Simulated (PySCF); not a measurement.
# CBr2F2: core binding energies at several levels of theory, part 3 of 3

PySCF 2.14.0. Atoms count from 0. Earlier steps stand in the parts before.

## Step 12: Core holes by ΔSCF: SCAN, X2C

The job: settings as JSON, then the geometry in Å.

```
{"job": {"kind": "xps", "basis": "cc-pCVTZ"}, "charge": 0, "multiplicity": 1}
F     -1.329777     0.203331    -0.359855
C     -0.097139    -0.003056     0.065516
F     -0.126288    -0.148667     1.377210
Br     0.593838    -1.621684    -0.740252
Br     0.996859     1.529610    -0.380830
```

Level: delta-SCF UKS SCAN, cc-pCVTZ on the ionised atom, pcseg-1 elsewhere, spin-free X2C.

Log:

```text
ground state, core basis on atom 0 (F), 125 functions
  cycle   1  E = -5435.06290207  |g| = 8.07e-01
  cycle   2  E = -5434.67269682  |g| = 1.67e+00
  cycle   3  E = -5435.18296554  |g| = 8.74e-02
  cycle   4  E = -5435.18340306  |g| = 7.69e-02
  cycle   5  E = -5435.18480070  |g| = 1.24e-02
  cycle   6  E = -5435.18483493  |g| = 2.23e-03
  cycle   7  E = -5435.18482595  |g| = 6.06e-04
  cycle   8  E = -5435.18482446  |g| = 3.08e-04
  E(ground) = -5435.46987442 Eh
hole in F 1s of atom 0
  cycle   1  E = -5408.76137322  |g| = 2.58e+00
  cycle   2  E = -5408.07499271  |g| = 2.42e+00
  cycle   3  E = -5409.23428048  |g| = 8.72e-01
  cycle   4  E = -5409.47695180  |g| = 6.06e-01
  cycle   5  E = -5409.65191054  |g| = 5.38e-02
  cycle   6  E = -5409.65272738  |g| = 2.34e-02
  cycle   7  E = -5409.65295900  |g| = 1.09e-02
  cycle   8  E = -5409.65299288  |g| = 3.61e-03
  cycle   9  E = -5409.65299787  |g| = 5.13e-04
  cycle  10  E = -5409.65300036  |g| = 1.42e-04
  E(ion) = -5409.94177109 Eh   <S^2> = 0.7573   hole on atom = 1.000   binding energy = 694.655 eV
ground state, core basis on atom 1 (C), 125 functions
  cycle   1  E = -5435.16486368  |g| = 9.75e-02
  cycle   2  E = -5435.16136732  |g| = 1.74e-01
  cycle   3  E = -5435.16633556  |g| = 1.01e-02
  cycle   4  E = -5435.16633788  |g| = 7.09e-03
  cycle   5  E = -5435.16635513  |g| = 9.94e-04
  cycle   6  E = -5435.16635627  |g| = 4.83e-04
  E(ground) = -5435.44762901 Eh
hole in C 1s of atom 1
  cycle   1  E = -5423.64042970  |g| = 1.51e+00
  cycle   2  E = -5417.90427643  |g| = 3.61e+00
  cycle   3  E = -5423.75388419  |g| = 9.91e-01
  cycle   4  E = -5424.06845979  |g| = 6.47e-01
  cycle   5  E = -5424.19878075  |g| = 1.64e-01
  cycle   6  E = -5424.21102687  |g| = 3.17e-02
  cycle   7  E = -5424.21145608  |g| = 1.25e-02
  cycle   8  E = -5424.21152106  |g| = 8.11e-03
  cycle   9  E = -5424.21155451  |g| = 3.15e-03
  cycle  10  E = -5424.21156014  |g| = 1.50e-03
  cycle  11  E = -5424.21156303  |g| = 5.01e-04
  cycle  12  E = -5424.21155760  |g| = 2.62e-04
  E(ion) = -5424.48982419 Eh   <S^2> = 0.7882   hole on atom = 1.000   binding energy = 298.177 eV
```

Wall time 4.2 s (1 thread of Intel Xeon 6975P-C, shared host); peak memory 0.37 GiB.

Binding energies by hole, beside the orbital energy of the ground state; the difference holds orbital relaxation and, for a density functional, its self-interaction error:

```csv
hole,stands for,environment,ΔSCF (eV),−ε (eV),⟨S²⟩,measured (eV)
F1s on F0,"F0, F2",fluorine of a CF2 group,694.66,668.6,0.757,–
C1s on C1,C1,fully substituted sp3 carbon bonded to 2 Br and 2 F,298.18,281.2,0.788,297.87
```

Measured: gas; Wang, Chong, Molecules 2025, 30, 2887 (The role of exchange energy in modeling core-electron binding energies of strongly polar bonds).

Each hole run stands for the others of its class of like atoms.

## Step 13: X-ray photoelectron lines: SCAN, X2C

Settings changed since step 12:

```diff
@@ -1,2 +1,2 @@
-{"job": {"kind": "xps", "basis": "cc-pCVTZ"}, "charge": 0, "multiplicity": 1}
+{"job": {"kind": "xps", "basis": "def2-TZVP"}, "charge": 0, "multiplicity": 1}
 F     -1.329777     0.203331    -0.359855
```

With the program's defaults for keys left out, this is: delta-SCF UKS SCAN, def2-TZVP on the ionised atom, pcseg-1 elsewhere, spin-free X2C.

Log:

```text
ground state, core basis on atom 0 (F), 113 functions
  cycle   1  E = -5435.06728734  |g| = 7.98e-01
  cycle   2  E = -5434.68132822  |g| = 1.66e+00
  cycle   3  E = -5435.18619461  |g| = 8.48e-02
  cycle   4  E = -5435.18657916  |g| = 7.60e-02
  cycle   5  E = -5435.18796075  |g| = 1.16e-02
  cycle   6  E = -5435.18798869  |g| = 2.09e-03
  cycle   7  E = -5435.18798006  |g| = 8.11e-04
  cycle   8  E = -5435.18798619  |g| = 4.94e-04
  E(ground) = -5435.47283540 Eh
hole in F 1s of atom 0
  cycle   1  E = -5408.76197337  |g| = 2.46e+00
  cycle   2  E = -5408.11312761  |g| = 2.18e+00
  cycle   3  E = -5409.17175156  |g| = 9.10e-01
  cycle   4  E = -5409.49409981  |g| = 5.43e-01
  cycle   5  E = -5409.63181494  |g| = 5.89e-02
  cycle   6  E = -5409.63292147  |g| = 2.04e-02
  cycle   7  E = -5409.63311466  |g| = 9.06e-03
  cycle   8  E = -5409.63313923  |g| = 3.88e-03
  cycle   9  E = -5409.63314174  |g| = 4.72e-04
  E(ion) = -5409.92238172 Eh   <S^2> = 0.7567   hole on atom = 1.000   binding energy = 695.263 eV
ground state, core basis on atom 1 (C), 113 functions
  cycle   1  E = -5435.16480377  |g| = 1.05e-01
  cycle   2  E = -5435.16098647  |g| = 1.85e-01
  cycle   3  E = -5435.16646702  |g| = 1.05e-02
  cycle   4  E = -5435.16648081  |g| = 5.31e-03
  cycle   5  E = -5435.16648832  |g| = 1.06e-03
  cycle   6  E = -5435.16649182  |g| = 4.23e-04
  E(ground) = -5435.44793658 Eh
hole in C 1s of atom 1
  cycle   1  E = -5423.64298957  |g| = 1.48e+00
  cycle   2  E = -5418.09494282  |g| = 3.38e+00
  cycle   3  E = -5423.68547909  |g| = 1.03e+00
  cycle   4  E = -5424.07158233  |g| = 6.20e-01
  cycle   5  E = -5424.18383895  |g| = 1.83e-01
  cycle   6  E = -5424.19925915  |g| = 2.55e-02
  cycle   7  E = -5424.19953359  |g| = 1.31e-02
  cycle   8  E = -5424.19960757  |g| = 8.39e-03
  cycle   9  E = -5424.19963625  |g| = 2.93e-03
  cycle  10  E = -5424.19964170  |g| = 1.36e-03
  cycle  11  E = -5424.19964542  |g| = 4.59e-04
  E(ion) = -5424.47792153 Eh   <S^2> = 0.7840   hole on atom = 1.000   binding energy = 298.509 eV
```

It took 3.7 s on 1 thread of Intel Xeon 6975P-C, shared host; peak memory 0.37 GiB.

The holes in one table. −ε is the ground-state orbital energy:

```
     hole  stands for                                          environment  ΔSCF (eV)  −ε (eV)   ⟨S²⟩  measured (eV)
F1s on F0      F0, F2                              fluorine of a CF2 group     695.26    668.8  0.757              –
C1s on C1          C1  fully substituted sp3 carbon bonded to 2 Br and 2 F     298.51    281.2  0.784         297.87
```

Measured: gas; Wang, Chong, Molecules 2025, 30, 2887 (The role of exchange energy in modeling core-electron binding energies of strongly polar bonds).

Each hole run stands for the others of its class of like atoms.

## Step 14: Core-electron binding energies: SCAN, X2C

Settings changed since step 13:

```diff
@@ -1,2 +1,2 @@
-{"job": {"kind": "xps", "basis": "def2-TZVP"}, "charge": 0, "multiplicity": 1}
+{"job": {"kind": "xps", "basis": "unc-def2-TZVP"}, "charge": 0, "multiplicity": 1}
 F     -1.329777     0.203331    -0.359855
```

Method: delta-SCF UKS SCAN, unc-def2-TZVP on the ionised atom, pcseg-1 elsewhere, spin-free X2C.

Log:

```text
ground state, core basis on atom 0 (F), 128 functions
  cycle   1  E = -5435.07408169  |g| = 8.08e-01
  cycle   2  E = -5434.68610148  |g| = 1.67e+00
  cycle   3  E = -5435.19374708  |g| = 8.62e-02
  cycle   4  E = -5435.19409252  |g| = 7.83e-02
  cycle   5  E = -5435.19555226  |g| = 1.23e-02
  cycle   6  E = -5435.19558134  |g| = 2.29e-03
  cycle   7  E = -5435.19558224  |g| = 8.93e-04
  cycle   8  E = -5435.19557403  |g| = 5.20e-04
  cycle   9  E = -5435.19557989  |g| = 6.86e-05
  E(ground) = -5435.48043289 Eh
hole in F 1s of atom 0
  cycle   1  E = -5408.76810076  |g| = 2.58e+00
  cycle   2  E = -5408.08398482  |g| = 2.44e+00
  cycle   3  E = -5409.25032971  |g| = 8.69e-01
  cycle   4  E = -5409.48398623  |g| = 6.16e-01
  cycle   5  E = -5409.66469592  |g| = 4.97e-02
  cycle   6  E = -5409.66537595  |g| = 2.47e-02
  cycle   7  E = -5409.66562995  |g| = 1.12e-02
  cycle   8  E = -5409.66566865  |g| = 3.62e-03
  cycle   9  E = -5409.66567013  |g| = 5.36e-04
  cycle  10  E = -5409.66567475  |g| = 1.43e-04
  E(ion) = -5409.95503780 Eh   <S^2> = 0.7574   hole on atom = 1.000   binding energy = 694.581 eV
ground state, core basis on atom 1 (C), 128 functions
  cycle   1  E = -5435.16797682  |g| = 1.54e-01
  cycle   2  E = -5435.16396766  |g| = 1.89e-01
  cycle   3  E = -5435.16929698  |g| = 5.04e-02
  cycle   4  E = -5435.16967473  |g| = 1.50e-02
  cycle   5  E = -5435.16973443  |g| = 2.01e-03
  cycle   6  E = -5435.16973305  |g| = 5.80e-04
  cycle   7  E = -5435.16973235  |g| = 2.21e-04
  E(ground) = -5435.45101046 Eh
hole in C 1s of atom 1
  cycle   1  E = -5423.64289073  |g| = 1.51e+00
  cycle   2  E = -5417.88399522  |g| = 3.64e+00
  cycle   3  E = -5423.76662642  |g| = 9.88e-01
  cycle   4  E = -5424.07261459  |g| = 6.49e-01
  cycle   5  E = -5424.20459111  |g| = 1.62e-01
  cycle   6  E = -5424.21619760  |g| = 3.34e-02
  cycle   7  E = -5424.21667734  |g| = 1.13e-02
  cycle   8  E = -5424.21673241  |g| = 7.71e-03
  cycle   9  E = -5424.21675988  |g| = 3.15e-03
  cycle  10  E = -5424.21676545  |g| = 1.52e-03
  cycle  11  E = -5424.21676791  |g| = 4.92e-04
  E(ion) = -5424.49491586 Eh   <S^2> = 0.7870   hole on atom = 1.000   binding energy = 298.131 eV
```

Wall time 4.3 s (1 thread of Intel Xeon 6975P-C, shared host); peak memory 0.38 GiB.

Binding energies by hole, beside the orbital energy of the ground state; the difference holds orbital relaxation and, for a density functional, its self-interaction error:

| hole | stands for | environment | ΔSCF (eV) | −ε (eV) | ⟨S²⟩ | measured (eV) |
| --- | --- | --- | --- | --- | --- | --- |
| F1s on F0 | F0, F2 | fluorine of a CF2 group | 694.58 | 668.8 | 0.757 | – |
| C1s on C1 | C1 | fully substituted sp3 carbon bonded to 2 Br and 2 F | 298.13 | 281.3 | 0.787 | 297.87 |

Measured: gas; Wang, Chong, Molecules 2025, 30, 2887 (The role of exchange energy in modeling core-electron binding energies of strongly polar bonds).

Each hole run stands for the others of its class of like atoms.

## Step 15: Core holes by ΔSCF: SCAN, non-relativistic

Settings changed since step 14:

```diff
@@ -1,2 +1,2 @@
-{"job": {"kind": "xps", "basis": "unc-def2-TZVP"}, "charge": 0, "multiplicity": 1}
+{"job": {"kind": "xps", "x2c": false}, "charge": 0, "multiplicity": 1}
 F     -1.329777     0.203331    -0.359855
```

With the program's defaults for keys left out, this is: delta-SCF UKS SCAN, pcX-2 on the ionised atom, pcseg-1 elsewhere, non-relativistic.

Log:

```text
ground state, core basis on atom 0 (F), 127 functions
  cycle   1  E = -5385.29846334  |g| = 7.80e-01
  cycle   2  E = -5384.95542234  |g| = 1.60e+00
  cycle   3  E = -5385.40688040  |g| = 7.02e-02
  cycle   4  E = -5385.40671929  |g| = 7.60e-02
  cycle   5  E = -5385.40814056  |g| = 8.97e-03
  cycle   6  E = -5385.40816362  |g| = 2.25e-03
  cycle   7  E = -5385.40816194  |g| = 1.02e-03
  cycle   8  E = -5385.40816396  |g| = 5.01e-04
  cycle   9  E = -5385.40816067  |g| = 5.85e-05
  E(ground) = -5385.69011484 Eh
hole in F 1s of atom 0
  cycle   1  E = -5359.00694866  |g| = 2.58e+00
  cycle   2  E = -5358.32550903  |g| = 2.44e+00
  cycle   3  E = -5359.49202740  |g| = 8.66e-01
  cycle   4  E = -5359.72357562  |g| = 6.11e-01
  cycle   5  E = -5359.90179952  |g| = 4.98e-02
  cycle   6  E = -5359.90250209  |g| = 2.46e-02
  cycle   7  E = -5359.90275985  |g| = 1.09e-02
  cycle   8  E = -5359.90279935  |g| = 3.79e-03
  cycle   9  E = -5359.90280703  |g| = 5.49e-04
  cycle  10  E = -5359.90280272  |g| = 1.45e-04
  E(ion) = -5360.18915623 Eh   <S^2> = 0.7574   hole on atom = 1.000   binding energy = 693.916 eV
ground state, core basis on atom 1 (C), 127 functions
  cycle   1  E = -5385.38455925  |g| = 1.08e-01
  cycle   2  E = -5385.38100334  |g| = 1.79e-01
  cycle   3  E = -5385.38609937  |g| = 1.39e-02
  cycle   4  E = -5385.38610210  |g| = 1.08e-02
  cycle   5  E = -5385.38613182  |g| = 1.54e-03
  cycle   6  E = -5385.38613291  |g| = 5.34e-04
  cycle   7  E = -5385.38612923  |g| = 1.59e-04
  E(ground) = -5385.66407555 Eh
hole in C 1s of atom 1
  cycle   1  E = -5373.86217782  |g| = 1.51e+00
  cycle   2  E = -5368.10976389  |g| = 3.64e+00
  cycle   3  E = -5373.99325744  |g| = 9.79e-01
  cycle   4  E = -5374.29268706  |g| = 6.46e-01
  cycle   5  E = -5374.42340933  |g| = 1.58e-01
  cycle   6  E = -5374.43455786  |g| = 3.26e-02
  cycle   7  E = -5374.43501853  |g| = 1.12e-02
  cycle   8  E = -5374.43506647  |g| = 7.79e-03
  cycle   9  E = -5374.43509043  |g| = 3.12e-03
  cycle  10  E = -5374.43509921  |g| = 1.51e-03
  cycle  11  E = -5374.43510156  |g| = 4.67e-04
  E(ion) = -5374.71047559 Eh   <S^2> = 0.7864   hole on atom = 1.000   binding energy = 298.063 eV
```

Run time: 4 s. Hardware: 1 thread of Intel Xeon 6975P-C, shared host; peak memory 0.38 GiB.

The holes in one table. −ε is the ground-state orbital energy:

```
     hole  stands for                                          environment  ΔSCF (eV)  −ε (eV)   ⟨S²⟩  measured (eV)
F1s on F0      F0, F2                              fluorine of a CF2 group     693.92    668.1  0.757              –
C1s on C1          C1  fully substituted sp3 carbon bonded to 2 Br and 2 F     298.06    281.2  0.786         297.87
```

Measured: gas; Wang, Chong, Molecules 2025, 30, 2887 (The role of exchange energy in modeling core-electron binding energies of strongly polar bonds).

Each hole run stands for the others of its class of like atoms.

## Step 16: Results

What follows sums up all 3 parts.

| quantity | value |
| --- | --- |
| point group | C2v |
| rotational constants (main isotopes) | 3.24, 1.13, 0.98 GHz |
| F1s binding energies, SCAN/pcX-2 | F0 694.55 eV |
| C1s binding energies, SCAN/pcX-2 | C1 298.15 eV |
| F1s binding energies, r2SCAN/pcX-2 | F0 694.48 eV |
| C1s binding energies, r2SCAN/pcX-2 | C1 298.10 eV |
| F1s binding energies, B3LYP/pcX-2 | F0 694.16 eV |
| C1s binding energies, B3LYP/pcX-2 | C1 298.08 eV |
| F1s binding energies, PBE0/pcX-2 | F0 693.65 eV |
| C1s binding energies, PBE0/pcX-2 | C1 297.69 eV |
| F1s binding energies, PBE/pcX-2 | F0 693.26 eV |
| C1s binding energies, PBE/pcX-2 | C1 296.91 eV |
| F1s binding energies, TPSS/pcX-2 | F0 694.29 eV |
| C1s binding energies, TPSS/pcX-2 | C1 297.71 eV |
| F1s binding energies, HF/pcX-2 | F0 693.88 eV |
| F1s binding energies, CAM-B3LYP/pcX-2 | F0 694.36 eV |
| C1s binding energies, CAM-B3LYP/pcX-2 | C1 298.12 eV |
| F1s binding energies, SCAN/pcX-1 | F0 694.73 eV |
| C1s binding energies, SCAN/pcX-1 | C1 298.13 eV |
| F1s binding energies, SCAN/cc-pCVTZ | F0 694.66 eV |
| C1s binding energies, SCAN/cc-pCVTZ | C1 298.18 eV |
| F1s binding energies, SCAN/def2-TZVP | F0 695.26 eV |
| C1s binding energies, SCAN/def2-TZVP | C1 298.51 eV |
| F1s binding energies, SCAN/unc-def2-TZVP | F0 694.58 eV |
| C1s binding energies, SCAN/unc-def2-TZVP | C1 298.13 eV |
| F1s binding energies, SCAN/pcX-2, non-relativistic | F0 693.92 eV |
| C1s binding energies, SCAN/pcX-2, non-relativistic | C1 298.06 eV |

**Reading.** Single values in the summary come from the first run of each kind that ended normally (SCAN/pcX-2), which need not be the best level. The optimisation took 5 steps and gained 0.026 eV; among the close pairs (by a distance rule), C1–Br3 changed most, from 1.983 to 1.936 Å. At r2SCAN/pcX-2 the measured binding energy compared here is missed by +0.23 eV. At B3LYP/pcX-2 the measured binding energy compared here is missed by +0.21 eV. At PBE0/pcX-2 the measured binding energy compared here is missed by -0.18 eV. At PBE/pcX-2 the measured binding energy compared here is missed by -0.96 eV. At TPSS/pcX-2 the measured binding energy compared here is missed by -0.16 eV. At CAM-B3LYP/pcX-2 the measured binding energy compared here is missed by +0.25 eV. At SCAN/pcX-1 the measured binding energy compared here is missed by +0.26 eV. At SCAN/cc-pCVTZ the measured binding energy compared here is missed by +0.31 eV. At SCAN/def2-TZVP the measured binding energy compared here is missed by +0.64 eV.
